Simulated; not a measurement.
# The cobalt atom (quartet): density functionals in def2-SVP, part 2 of 2

Gaussian basis; def2-SVP, all electrons in the functionals, frozen cores in the correlation of double hybrids and RPA. The steps go on from the part before.

## Step 13: CAM-B3LYP (unrestricted)

The input, in.yaml:

```yaml
crystal:
  periodic: [false, false, false]
  atoms:
    - {symbol: Co, position_ang: [0.000000, 0.000000, 0.000000]}
basis:
  gaussian: {orbitals: def2-SVP}
magnetization: {spin_polarized: true, initial_magnetization: 3}
hamiltonian: {xc: {name: CAM-B3LYP}}
```

The run is started by

```console
dft run in.yaml --threads 1 --pin off --events-out ev --progress --plain --max-ram 2393MiB
```

What it wrote:

```text
Functional definition: CAM-B3LYP
  name "CAM-B3LYP"
  cite "Yanai, Tew & Handy, Chem. Phys. Lett. 393, 51 (2004) doi:10.1016/j.cplett.2004.06.011"
  cite "Iikura, Tsuneda, Yanai & Hirao, J. Chem. Phys. 115, 3540 (2001) doi:10.1063/1.1383587"
  cite "Becke, Phys. Rev. A 38, 3098 (1988) doi:10.1103/PhysRevA.38.3098"
  cite "Lee, Yang & Parr, Phys. Rev. B 37, 785 (1988) doi:10.1103/PhysRevB.37.785"
  cite "Vosko, Wilk & Nusair, Can. J. Phys. 58, 1200 (1980) doi:10.1139/p80-159"
  parameter alpha = 0.19
  parameter beta = 0.46
  parameter omega = 0.33/bohr
  parameter ac = 0.81
  # Exact exchange under (alpha + beta erf(omega r))/r, Becke's under what is left of 1/r.
  exchange = (1 - alpha - beta)*b88_x + beta*b88_x_sr(omega) + alpha*exact_x + beta*exact_x_lr(omega)
  correlation = (1 - ac)*vwn5_c + ac*lyp_c
237 factors; integrals over basis functions are off by at most 1.3e-4 eV
47 factors; integrals over basis functions are off by at most 1.4e-3 eV
mean field evaluation 1: about -37617.6232 eV, gradient 3.4e1 eV
mean field evaluation 2: about -37605.4992 eV, gradient 7.7e1 eV
mean field evaluation 4: about -37621.3083 eV, gradient 1.5e0 eV
mean field evaluation 8: about -37621.5181 eV, gradient 9.5e-1 eV
mean field evaluation 16: about -37622.2434 eV, gradient 1.5e-2 eV
mean field evaluation 32: about -37622.2412 eV, gradient 2.5e-1 eV
mean field evaluation 64: about -37621.4841 eV, gradient 1.5e1 eV
mean field -37622.55331769 eV, -1382.6033329426 hartree, gradient 1.3e-5 eV, S^2 3.752973; 9 other end points of the search recorded, 0 dependent functions left out
reference -37622.55339137 eV, -1382.6033356502 hartree; 15, 12 occupied and 16, 19 virtual orbitals, 237 factors
Total energy: -37622.55339137 eV, -1382.6033356502 hartree
```

Run time: 4.3 s. Hardware: 1 thread of Intel Xeon Platinum 8259CL at 2.50GHz, shared host.

From the report: ⟨S²⟩ of the determinant 3.753 (pure quartet: 3.75).

## Step 14: wB97X-V (unrestricted)

Edit in.yaml of step 13 so:

```diff
@@ -7,2 +7,2 @@
 magnetization: {spin_polarized: true, initial_magnetization: 3}
-hamiltonian: {xc: {name: CAM-B3LYP}}
+hamiltonian: {xc: {name: wB97X-V}}
```

Launched as before.

What it wrote:

```text
Functional definition: wB97X-V
  name "wB97X-V"
  cite "Mardirossian & Head-Gordon, Phys. Chem. Chem. Phys. 16, 9904 (2014) doi:10.1039/C3CP54374A"
  cite "Becke, J. Chem. Phys. 107, 8554 (1997) doi:10.1063/1.475007"
  cite "Vydrov & Van Voorhis, J. Chem. Phys. 133, 244103 (2010) doi:10.1063/1.3521275"
  parameter omega = 0.3/bohr
  parameter cx = 0.167
  parameter cx1 = 0.603
  parameter cx2 = 1.194
  parameter css0 = 0.556
  parameter css1 = -0.257
  parameter cos0 = 1.219
  parameter cos1 = -1.850
  parameter b = 6.0
  parameter c = 0.01
  exchange = spin_sum(e_x_unif_sr(omega)*poly(b97_u_x, 1 - cx, cx1, cx2)) + cx*exact_x_sr(omega) + exact_x_lr(omega)
  correlation = spin_sum(e_c_pw_same_spin*poly(b97_u_same, css0, css1))
      + integral(e_c_pw_opposite_spin*poly(b97_u_opposite, cos0, cos1)) + vv10(b, c)
237 factors; integrals over basis functions are off by at most 1.3e-4 eV
45 factors; integrals over basis functions are off by at most 5.5e-4 eV
mean field evaluation 1: about -37611.0979 eV, gradient 3.4e1 eV
mean field evaluation 2: about -37600.8886 eV, gradient 7.2e1 eV
mean field evaluation 4: about -37614.7723 eV, gradient 1.3e0 eV
mean field evaluation 8: about -37614.9460 eV, gradient 3.8e-1 eV
mean field evaluation 16: about -37615.5234 eV, gradient 1.1e0 eV
mean field evaluation 32: about -37615.8872 eV, gradient 1.9e-5 eV
mean field evaluation 64: about -37615.7129 eV, gradient 1.2e0 eV
mean field -37615.88715535 eV, -1382.3583559949 hartree, gradient 7.3e-6 eV, S^2 3.752877; 9 other end points of the search recorded, 0 dependent functions left out
reference -37615.88715423 eV, -1382.3583559540 hartree; 15, 12 occupied and 16, 19 virtual orbitals, 237 factors
Total energy: -37615.88715423 eV, -1382.3583559540 hartree
```

Wall time 12 s (1 thread of Intel Xeon Platinum 8259CL at 2.50GHz, shared host).

From the report: ⟨S²⟩ of the determinant 3.753 (pure quartet: 3.75).

## Step 15: wB97M-V (unrestricted)

Edit in.yaml of step 14 so:

```diff
@@ -7,2 +7,3 @@
 magnetization: {spin_polarized: true, initial_magnetization: 3}
-hamiltonian: {xc: {name: wB97X-V}}
+hamiltonian: {xc: {name: wB97M-V}}
+output: {orbitals: {seedname: orbitals}}
```

Same command.

What it wrote:

```text
Functional definition: wB97M-V
  name "wB97M-V"
  cite "Mardirossian & Head-Gordon, J. Chem. Phys. 144, 214110 (2016) doi:10.1063/1.4952647"
  cite "Becke, J. Chem. Phys. 107, 8554 (1997) doi:10.1063/1.475007"
  cite "Vydrov & Van Voorhis, J. Chem. Phys. 133, 244103 (2010) doi:10.1063/1.3521275"
  # Of w^i u^j: cxij and so on, Table III.
  parameter omega = 0.3/bohr
  parameter cx = 0.15
  parameter cx01 = 1.007
  parameter cx10 = 0.259
  parameter css00 = 0.443
  parameter css04 = -1.437
  parameter css10 = -4.535
  parameter css20 = -3.390
  parameter css43 = 4.278
  parameter cos00 = 1.000
  parameter cos10 = 1.358
  parameter cos20 = 2.924
  parameter cos21 = -8.812
  parameter cos60 = -1.390
  parameter cos61 = 9.142
  parameter b = 6.0
  parameter c = 0.01
  gx(w, u) = 1 - cx + cx01*u + cx10*w
  gss(w, u) = css00 + css04*u^4 + css10*w + css20*w^2 + css43*w^4*u^3
  gos(w, u) = cos00 + cos10*w + (cos20 + cos21*u)*w^2 + (cos60 + cos61*u)*w^6
  exchange = spin_sum(e_x_unif_sr(omega)*gx(b97_w, b97_u_x)) + cx*exact_x_sr(omega) + exact_x_lr(omega)
  correlation = spin_sum(e_c_pw_mod_same_spin*gss(b97_w, b97_u_same))
      + integral(e_c_pw_mod_opposite_spin*gos(b97_w_opposite, b97_u_opposite)) + vv10(b, c)
237 factors; integrals over basis functions are off by at most 1.3e-4 eV
45 factors; integrals over basis functions are off by at most 5.5e-4 eV
mean field evaluation 1: about -37613.4122 eV, gradient 3.4e1 eV
mean field evaluation 2: about -37602.9787 eV, gradient 7.1e1 eV
mean field evaluation 4: about -37616.9363 eV, gradient 1.7e0 eV
mean field evaluation 8: about -37617.1185 eV, gradient 3.3e-1 eV
mean field evaluation 16: about -37618.0029 eV, gradient 2.4e-1 eV
mean field evaluation 32: about -37617.1255 eV, gradient 6.0e0 eV
mean field evaluation 64: about -37618.1641 eV, gradient 1.9e0 eV
mean field -37618.39440537 eV, -1382.4504957339 hartree, gradient 2.4e-5 eV, S^2 3.752553; 8 other end points of the search recorded, 0 dependent functions left out
reference -37618.39443833 eV, -1382.4504969451 hartree; 15, 12 occupied and 16, 19 virtual orbitals, 237 factors
Total energy: -37618.39443833 eV, -1382.4504969451 hartree
```

Run time: 13 s. Hardware: 1 thread of Intel Xeon Platinum 8259CL at 2.50GHz, shared host.

From the report: ⟨S²⟩ of the determinant 3.753 (pure quartet: 3.75).

## Step 16: HSE06 (unrestricted)

Edit in.yaml of step 15 so:

```diff
@@ -7,3 +7,2 @@
 magnetization: {spin_polarized: true, initial_magnetization: 3}
-hamiltonian: {xc: {name: wB97M-V}}
-output: {orbitals: {seedname: orbitals}}
+hamiltonian: {xc: {name: HSE06}}
```

The command is unchanged.

What it wrote:

```text
Functional definition: HSE06
  name "HSE06"
  cite "Heyd, Scuseria & Ernzerhof, J. Chem. Phys. 118, 8207 (2003) doi:10.1063/1.1564060"
  cite "Krukau, Vydrov, Izmaylov & Scuseria, J. Chem. Phys. 125, 224106 (2006) doi:10.1063/1.2404663"
  cite "Heyd & Scuseria, J. Chem. Phys. 120, 7274 (2004) doi:10.1063/1.1668634"
  cite "Ernzerhof & Perdew, J. Chem. Phys. 109, 3313 (1998) doi:10.1063/1.476928"
  cite "Perdew, Burke & Ernzerhof, Phys. Rev. Lett. 77, 3865 (1996) doi:10.1103/PhysRevLett.77.3865"
  parent pbe
  parameter a = 0.25
  parameter omega = 0.11/bohr
  # The whole range is PBE's own exchange, as in plane waves. The composition of these papers is wPBEh.
  exchange = pbe_x - a*pbe_x_sr(omega) + a*exact_x_sr(omega)
  correlation = pbe_c
237 factors; integrals over basis functions are off by at most 1.3e-4 eV
29 factors; integrals over basis functions are off by at most 1.0e-6 eV
mean field evaluation 1: about -37607.6263 eV, gradient 3.6e1 eV
mean field evaluation 2: about -37396.3665 eV, gradient 1.2e2 eV
mean field evaluation 4: about -37610.3811 eV, gradient 2.1e1 eV
mean field evaluation 8: about -37612.3027 eV, gradient 1.8e1 eV
mean field evaluation 16: about -37613.6123 eV, gradient 2.0e-1 eV
mean field evaluation 32: about -37613.5699 eV, gradient 3.1e0 eV
mean field -37613.93220328 eV, -1382.2865128316 hartree, gradient 1.3e-5 eV, S^2 3.754230; 6 other end points of the search recorded, 0 dependent functions left out
reference -37613.93223249 eV, -1382.2865139049 hartree; 15, 12 occupied and 16, 19 virtual orbitals, 237 factors
Total energy: -37613.93223249 eV, -1382.2865139049 hartree
```

It took 4.3 s on 1 thread of Intel Xeon Platinum 8259CL at 2.50GHz, shared host.

From the report: ⟨S²⟩ of the determinant 3.754 (pure quartet: 3.75).

## Step 17: B2PLYP (unrestricted)

Edit in.yaml of step 16 so:

```diff
@@ -7,2 +7,3 @@
 magnetization: {spin_polarized: true, initial_magnetization: 3}
-hamiltonian: {xc: {name: HSE06}}
+hamiltonian: {xc: {name: B2PLYP}}
+correlation: {electrons: outside_noble_gas}
```

Same command.

What it wrote:

```text
Functional definition: B2PLYP
  name "B2PLYP"
  cite "Grimme, J. Chem. Phys. 124, 034108 (2006) doi:10.1063/1.2148954"
  cite "Becke, Phys. Rev. A 38, 3098 (1988) doi:10.1103/PhysRevA.38.3098"
  cite "Lee, Yang & Parr, Phys. Rev. B 37, 785 (1988) doi:10.1103/PhysRevB.37.785"
  parameter a = 0.53
  parameter c = 0.27
  exchange = (1 - a)*b88_x + a*exact_x
  correlation = (1 - c)*lyp_c + c*(mp2_os + mp2_ss)
237 factors; integrals over basis functions are off by at most 1.3e-4 eV
mean field evaluation 1: about -37606.1036 eV, gradient 3.1e1 eV
mean field evaluation 2: about -37606.1074 eV, gradient 3.1e1 eV
mean field evaluation 4: about -37608.8461 eV, gradient 8.4e0 eV
mean field evaluation 8: about -37609.2765 eV, gradient 3.0e-1 eV
mean field evaluation 16: about -37610.0688 eV, gradient 1.8e0 eV
mean field evaluation 32: about -37609.1887 eV, gradient 5.9e0 eV
mean field evaluation 64: about -37610.6535 eV, gradient 3.2e0 eV
mean field evaluation 96: about -37610.4550 eV, gradient 1.0e-1 eV
mean field -37610.83584273 eV, -1382.1727236800 hartree, gradient 7.3e-6 eV, S^2 3.754386; 10 other end points of the search recorded, 0 dependent functions left out
9 core orbitals not correlated: weight in the atoms' cores, before any rotation towards them, 1.000 or more for the frozen orbitals, at most 0.000 for the correlated occupied ones
reference -37610.83593763 eV, -1382.1727271678 hartree; 6, 3 occupied and 16, 19 virtual orbitals, 237 factors
second order -4.62645912 eV of doubles, -0.00000000 eV of singles
Total energy: -37612.08508160 eV, -1382.2186323618 hartree
```

It took 4.6 s on 1 thread of Intel Xeon Platinum 8259CL at 2.50GHz, shared host.

From the report: ⟨S²⟩ of the determinant 3.754 (pure quartet: 3.75).

## Step 18: PBE-QIDH (unrestricted)

Edit in.yaml of step 17 so:

```diff
@@ -7,3 +7,3 @@
 magnetization: {spin_polarized: true, initial_magnetization: 3}
-hamiltonian: {xc: {name: B2PLYP}}
+hamiltonian: {xc: {name: PBE-QIDH}}
 correlation: {electrons: outside_noble_gas}
```

Same command.

What it wrote:

```text
Functional definition: PBE-QIDH
  name "PBE-QIDH"
  cite "Brémond, Sancho-García, Pérez-Jiménez & Adamo, J. Chem. Phys. 141, 031101 (2014) doi:10.1063/1.4890314"
  cite "Perdew, Burke & Ernzerhof, Phys. Rev. Lett. 77, 3865 (1996) doi:10.1103/PhysRevLett.77.3865"
  parameter a = 3^(-1/3)
  parameter c = 1/3
  exchange = (1 - a)*pbe_x + a*exact_x
  correlation = (1 - c)*pbe_c + c*(mp2_os + mp2_ss)
237 factors; integrals over basis functions are off by at most 1.3e-4 eV
mean field evaluation 1: about -37600.2483 eV, gradient 3.0e1 eV
mean field evaluation 2: about -37600.2542 eV, gradient 3.0e1 eV
mean field evaluation 4: about -37602.9717 eV, gradient 1.1e0 eV
mean field evaluation 8: about -37602.9970 eV, gradient 1.4e-2 eV
mean field evaluation 16: about -37602.9970 eV, gradient 2.7e-4 eV
mean field evaluation 32: about -37600.2483 eV, gradient 3.0e1 eV
mean field evaluation 64: about -37604.9788 eV, gradient 2.5e-4 eV
mean field -37604.97882070 eV, -1381.9574820905 hartree, gradient 5.9e-6 eV, S^2 3.755886; 7 other end points of the search recorded, 0 dependent functions left out
9 core orbitals not correlated: weight in the atoms' cores, before any rotation towards them, 1.000 or more for the frozen orbitals, at most 0.000 for the correlated occupied ones
reference -37604.97882917 eV, -1381.9574824019 hartree; 6, 3 occupied and 16, 19 virtual orbitals, 237 factors
second order -4.30976608 eV of doubles, -0.00000000 eV of singles
Total energy: -37606.41541787 eV, -1382.0102760627 hartree
```

It took 4.2 s on 1 thread of Intel Xeon Platinum 8259CL at 2.50GHz, shared host.

From the report: ⟨S²⟩ of the determinant 3.756 (pure quartet: 3.75).

## Step 19: RPA-PBE

The input, in.yaml:

```yaml
crystal:
  periodic: [false, false, false]
  atoms:
    - {symbol: Co, position_ang: [0.000000, 0.000000, 0.000000]}
basis:
  gaussian: {orbitals: def2-SVP}
magnetization: {spin_polarized: true, initial_magnetization: 3}
hamiltonian: {xc: {name: PBE}}
correlation: {method: rpa, electrons: outside_noble_gas}
```

Launched as before.

What it wrote:

```text
Functional definition: PBE
  name "PBE"
  cite "Perdew, Burke & Ernzerhof, Phys. Rev. Lett. 77, 3865 (1996) doi:10.1103/PhysRevLett.77.3865"
  parent pbe
  parameter kappa = 0.804
  parameter beta = 0.06672455060314922
  exchange = pbe_x(kappa = kappa, mu = beta*pi^2/3)
  correlation = pbe_c(beta = beta)
237 factors; integrals over basis functions are off by at most 1.3e-4 eV
mean field evaluation 1: about -37606.6735 eV, gradient 3.9e1 eV
mean field evaluation 2: about -37606.6730 eV, gradient 3.9e1 eV
mean field evaluation 4: about -37602.2954 eV, gradient 5.4e1 eV
mean field evaluation 8: about -37613.0605 eV, gradient 5.2e0 eV
mean field evaluation 16: about -37613.2360 eV, gradient 2.6e0 eV
mean field evaluation 32: about -37613.1672 eV, gradient 2.1e-1 eV
mean field evaluation 64: about -37613.0627 eV, gradient 1.2e0 eV
mean field evaluation 96: about -37612.3107 eV, gradient 1.6e0 eV
mean field evaluation 128: about -37613.2631 eV, gradient 1.7e0 eV
mean field evaluation 160: about -37613.2820 eV, gradient 1.1e-2 eV
mean field evaluation 192: about -37612.6516 eV, gradient 2.9e0 eV
mean field evaluation 224: about -37612.9446 eV, gradient 6.0e0 eV
mean field evaluation 256: about -37613.2820 eV, gradient 1.8e-6 eV
mean field evaluation 288: about -37613.1881 eV, gradient 9.2e-1 eV
mean field evaluation 320: about -37613.2829 eV, gradient 2.4e-2 eV
mean field evaluation 352: about -37613.2830 eV, gradient 3.7e-6 eV
mean field -37613.28295739 eV, -1382.2626534853 hartree, gradient 1.4e-6 eV, S^2 3.752614; 21 other end points of the search recorded, 0 dependent functions left out
9 core orbitals not correlated: weight in the atoms' cores, before any rotation towards them, 1.000 or more for the frozen orbitals, at most 0.000 for the correlated occupied ones
reference -37583.10075247 eV, -1381.1534779128 hartree; 6, 3 occupied and 16, 19 virtual orbitals, 237 factors
Total energy: -37590.98457564 eV, -1381.4432030703 hartree
```

Wall time 16 s (1 thread of Intel Xeon Platinum 8259CL at 2.50GHz, shared host).

From the report: ⟨S²⟩ of the determinant 3.753 (pure quartet: 3.75).

## Step 20: Side by side

| functional | energy (eV) | ⟨S²⟩ | time |
| --- | --- | --- | --- |
| SPW92 | -37549.4924 | 3.752 | 6 s |
| PBE | -37613.2830 | 3.753 | 23 s |
| BLYP | -37622.1014 | 3.753 | 10 s |
| revPBE | -37617.2458 | 3.753 | 13 s |
| r2SCAN | -37619.5326 | 3.756 | 20 s |
| B97M-V | -37612.2428 | 3.755 | 25 s |
| PBE0 | -37614.0696 | 3.754 | 3.3 s |
| B3LYP | -37621.4962 | 3.753 | 4.3 s |
| r2SCANh | -37619.3265 | 3.756 | 7.5 s |
| r2SCAN0 | -37619.0230 | 3.756 | 6.5 s |
| BHLYP | -37619.9776 | 3.754 | 3.9 s |
| CAM-B3LYP | -37622.5534 | 3.753 | 4.3 s |
| wB97X-V | -37615.8872 | 3.753 | 12 s |
| wB97M-V | -37618.3944 | 3.753 | 13 s |
| HSE06 | -37613.9322 | 3.754 | 4.3 s |
| B2PLYP | -37612.0851 | 3.754 | 4.6 s |
| PBE-QIDH | -37606.4154 | 3.756 | 4.2 s |
| RPA-PBE | -37590.9846 | 3.753 | 16 s |

Orbital levels of the runs that wrote orbitals: PBE HOMO -4.33, LUMO -4.09 eV; PBE0 HOMO -5.56, LUMO -2.24 eV; wB97M-V HOMO -7.60, LUMO 0.60 eV.

## Step 21: Results

What follows sums up all 2 parts.

| quantity | value |
| --- | --- |
| spread of total energies | 73.1 eV |
| quickest, slowest | PBE0 3.3 s, B97M-V 25 s |

Total energies of different functionals can't be ranked; only differences within one functional count. These atomic energies are the zero for atomisation energies at the same level.
